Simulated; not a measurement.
# Hf3Al4C6: single points about a listed cell, part 2 of 2

How do energy, forces, pressure and gap of Hf3Al4C6 change under further strains and shifts? Each case is one self-consistent run.

DFT PBE, scalar-relativistic, plane waves, PAW.

## Step 5: A distortion that keeps the symmetry

The change: strain xx, yy, zz, yz, xz, xy = +1.0, +1.0, +7.0, +0.0, +0.0, +0.0 %; atoms moved by 0.03 Å root mean square, at most 0.06 Å.

Contents of input.yaml:

```yaml
crystal:
  lattice:
    - [1.6811662421, 0.9706217824, 17.446095086]
    - [-1.6811662421, 0.9706217824, 17.446095086]
    - [0.0, -1.9412435649, 17.446095086]
  atoms:
    - { symbol: Hf, position: [0.6131165014, 0.6131165014, 0.6131165014] }
    - { symbol: Hf, position: [0.3868834986, 0.3868834986, 0.3868834986] }
    - { symbol: Hf, position: [0.0, 0.0, 0.0] }
    - { symbol: Al, position: [0.2322236104, 0.2322236104, 0.2322236104] }
    - { symbol: Al, position: [0.8529486029, 0.8529486029, 0.8529486029] }
    - { symbol: Al, position: [0.7677763896, 0.7677763896, 0.7677763896] }
    - { symbol: Al, position: [0.1470513971, 0.1470513971, 0.1470513971] }
    - { symbol: C, position: [0.3063218789, 0.3063218789, 0.3063218789] }
    - { symbol: C, position: [0.1920693076, 0.1920693076, 0.1920693076] }
    - { symbol: C, position: [0.0812435538, 0.0812435538, 0.0812435538] }
    - { symbol: C, position: [0.6936781211, 0.6936781211, 0.6936781211] }
    - { symbol: C, position: [0.9187564462, 0.9187564462, 0.9187564462] }
    - { symbol: C, position: [0.8079306924, 0.8079306924, 0.8079306924] }
basis:
  ecutwfc: 420
kpoints:
  mp_grid: { grid: [12, 12, 12] }
hamiltonian:
  xc: pbe
scf:
  occupations: { method: gaussian, width: 0.1 }
output:
  forces: true
  stress: true
  eigenvalues: true
```

Run with:

```bash
$ dft run input.yaml --threads 2 --pin off --max-ram 3584MiB --backend cpu --events-out ev --progress --plain --runs-dir out
```

The program printed, cut to the lines that bear on the results:

```text
Warning: RAYON_NUM_THREADS=2 ignored (pool sized by the plan → 2); use --threads N
[...]
Pseudopotentials: kind: paw
Pseudopotential: Hf, paw, valence charge 26, recommended cutoff 420 eV (normal), Hf.paw
Pseudopotential: Al, paw, valence charge 3, recommended cutoff 420 eV (normal), Al.paw
Pseudopotential: C, paw, valence charge 4, recommended cutoff 420 eV (normal), C.paw
Functional definition: PBE
[...]
Crystal: 13 atoms, lattice volume = 170.809 Å³
Basis set: ecut = 420 eV, 3359 PW (Γ), FFT grids on a1−a3, a2−a3, a3, exchange–correlation on 48×48×240 points (8 copies of the dense FFT grid, shifted against one another)
Bands: 70, of which v1, the nominal top of the filled ones, is band 57 counted from 1 (56 counted from 0)
Symmetry: 12 space group operations
Space group: R-3m (ITA 166), of the structure as read, at distance tolerance 5.5e-5 Å
k-points: 189 of 1728
[...]
SCF converged after 12 iterations
Free energy (F): -50824.858329 eV
[...]
E sigma→0 (E₀):  -50824.853758 eV
Entropy (-TS):   -0.009142 eV (-0.703 meV/atom)
Fermi energy:    12.554501 eV
[...]
--- Forces (eV/Å), atoms counted from 1 ---
  atom   1  Hf     0.00000000     0.00000000    -0.13090939
  atom   2  Hf    -0.00000000    -0.00000000     0.13090939
  atom   3  Hf    -0.00000000     0.00000000     0.00000000
  atom   4  Al     0.00000000    -0.00000000     0.32610148
  atom   5  Al    -0.00000000     0.00000000    -0.24034831
  atom   6  Al    -0.00000000     0.00000000    -0.32610148
  atom   7  Al     0.00000000    -0.00000000     0.24034831
  atom   8  C      0.00000000     0.00000000    -0.01973477
[...]
--- Stress (GPa, compression-positive) ---
       -8.532709       0.000000      -0.000000
        0.000000      -8.532709       0.000000
       -0.000000       0.000000     -22.667097
  P = ⅓ Tr σ = -13.2442 GPa (-132.442 kbar)
--- Band table (eV; the first three rows and the last of 189) ---
[...]
```

It took 52 s on 2 threads of AMD EPYC 7R43 (Zen 3), shared host; peak memory 1.6 GiB.

## Step 6: A change within the space group

Against the listed cell: strain xx, yy, zz, yz, xz, xy = +5.4, +5.4, -3.6, +0.0, +0.0, +0.0 %; atoms moved by 0.06 Å root mean square, at most 0.11 Å.

Contents of input.yaml:

```yaml
crystal:
  lattice:
    - [1.7537155308, 1.0125081338, 15.7112675203]
    - [-1.7537155308, 1.0125081338, 15.7112675203]
    - [0.0, -2.0250162676, 15.7112675203]
  atoms:
    - { symbol: Hf, position: [0.6121119774, 0.6121119774, 0.6121119774] }
    - { symbol: Hf, position: [0.3878880226, 0.3878880226, 0.3878880226] }
    - { symbol: Hf, position: [0.0, 0.0, 0.0] }
    - { symbol: Al, position: [0.2300967208, 0.2300967208, 0.2300967208] }
    - { symbol: Al, position: [0.853352501, 0.853352501, 0.853352501] }
    - { symbol: Al, position: [0.7699032792, 0.7699032792, 0.7699032792] }
    - { symbol: Al, position: [0.146647499, 0.146647499, 0.146647499] }
    - { symbol: C, position: [0.3078973558, 0.3078973558, 0.3078973558] }
    - { symbol: C, position: [0.1921771319, 0.1921771319, 0.1921771319] }
    - { symbol: C, position: [0.0825375531, 0.0825375531, 0.0825375531] }
    - { symbol: C, position: [0.6921026442, 0.6921026442, 0.6921026442] }
    - { symbol: C, position: [0.9174624469, 0.9174624469, 0.9174624469] }
    - { symbol: C, position: [0.8078228681, 0.8078228681, 0.8078228681] }
basis:
  ecutwfc: 420
kpoints:
  mp_grid: { grid: [12, 12, 12] }
hamiltonian:
  xc: pbe
scf:
  occupations: { method: gaussian, width: 0.1 }
output:
  forces: true
  stress: true
  eigenvalues: true
  populations: true
```

Run with:

```bash
$ dft run input.yaml --threads 2 --pin off --max-ram 3584MiB --backend cpu --events-out ev --progress --plain --runs-dir out
```

The program printed, cut to the lines that bear on the results:

```text
Warning: RAYON_NUM_THREADS=2 ignored (pool sized by the plan → 2); use --threads N
[...]
[... 5 set-up lines as earlier in the session ...]
[...]
Crystal: 13 atoms, lattice volume = 167.386 Å³
Basis set: ecut = 420 eV, 3269 PW (Γ), FFT grids on a1−a3, a2−a3, a3, exchange–correlation on 48×48×216 points (8 copies of the dense FFT grid, shifted against one another)
Bands: 70, of which v1, the nominal top of the filled ones, is band 57 counted from 1 (56 counted from 0)
[... 2 set-up lines as earlier in the session ...]
k-points: 189 of 1728
[...]
  atom   3  Hf     0.00000000     0.00000000    -0.00000000
  atom   4  Al     0.00000000    -0.00000000     3.46023098
  atom   5  Al     0.00000000     0.00000000    -0.60452192
  atom   6  Al     0.00000000     0.00000000    -3.46023098
  atom   7  Al     0.00000000    -0.00000000     0.60452192
  atom   8  C      0.00000000    -0.00000000    -1.43705438
[...]
--- Stress (GPa, compression-positive) ---
      -20.227615       0.000000       0.000000
        0.000000     -20.227615      -0.000000
        0.000000      -0.000000      10.050869
  P = ⅓ Tr σ = -10.1348 GPa (-101.348 kbar)
--- Band table (eV; the first three rows and the last of 189) ---
[...]
--- Löwdin populations: 13 sites ---
  site symbol       q [e]
     0     Hf     25.1233
     1     Hf     25.1233
     2     Hf     25.2042
     3     Al      2.2179
     4     Al      2.0445
     5     Al      2.2179
     6     Al      2.0445
     7      C      4.7608
     8      C      5.2029
     9      C      4.8636
    10      C      4.7608
    11      C      4.8636
    12      C      5.2029
  spilling = 0.003244 (of n_electrons = 114.000000)
```

Wall time 71 s (2 threads of AMD EPYC 7R43 (Zen 3), shared host); peak memory 1.6 GiB.

By site:

```
atom  Löwdin electrons
 Hf1             25.12
 Hf2             25.12
 Hf3             25.20
 Al4              2.22
 Al5              2.04
 Al6              2.22
 Al7              2.04
  C8              4.76
  C9              5.20
 C10              4.86
 C11              4.76
 C12              4.86
 C13              5.20
```

The Löwdin counts miss 0.37 of the 114 electrons, which the atomic orbitals do not span, so they are no charges.

## Step 7: Results

The summary covers parts 1 to 2.

| step | case | energy (meV/atom) | pressure (GPa) | largest force (eV/Å) | gap on the mesh (eV) |
| --- | --- | --- | --- | --- | --- |
|  | listed cell | 0 | 0.2 | 0.09 | 0.00 |
| 4 | a change within the space group | +108.2 | -5.8 | 2.72 | 0.00 |
| 5 | a distortion that keeps the symmetry | +75.1 | -13.2 | 0.92 | 0.00 |
| 6 | a change within the space group | +141.0 | -10.1 | 3.46 | 0.00 |

Energies are counted from the listed cell, with the smearing taken to zero. A gap of 0.00 means none on the mesh at this level.

In words: The listed cell carries 0.2 GPa and forces up to 0.09 eV/Å at this level, so it is not this functional's equilibrium. The comparable points lie above the listed cell. The costliest is step 6, at 141 meV/atom. Among the distorted cells of the listed formula and level the largest force, 3.46 eV/Å, comes in step 6, shared by 2 atoms. The distorted cells of the listed formula and level show no gap on the mesh. Spin-orbit coupling is left out for Hf.
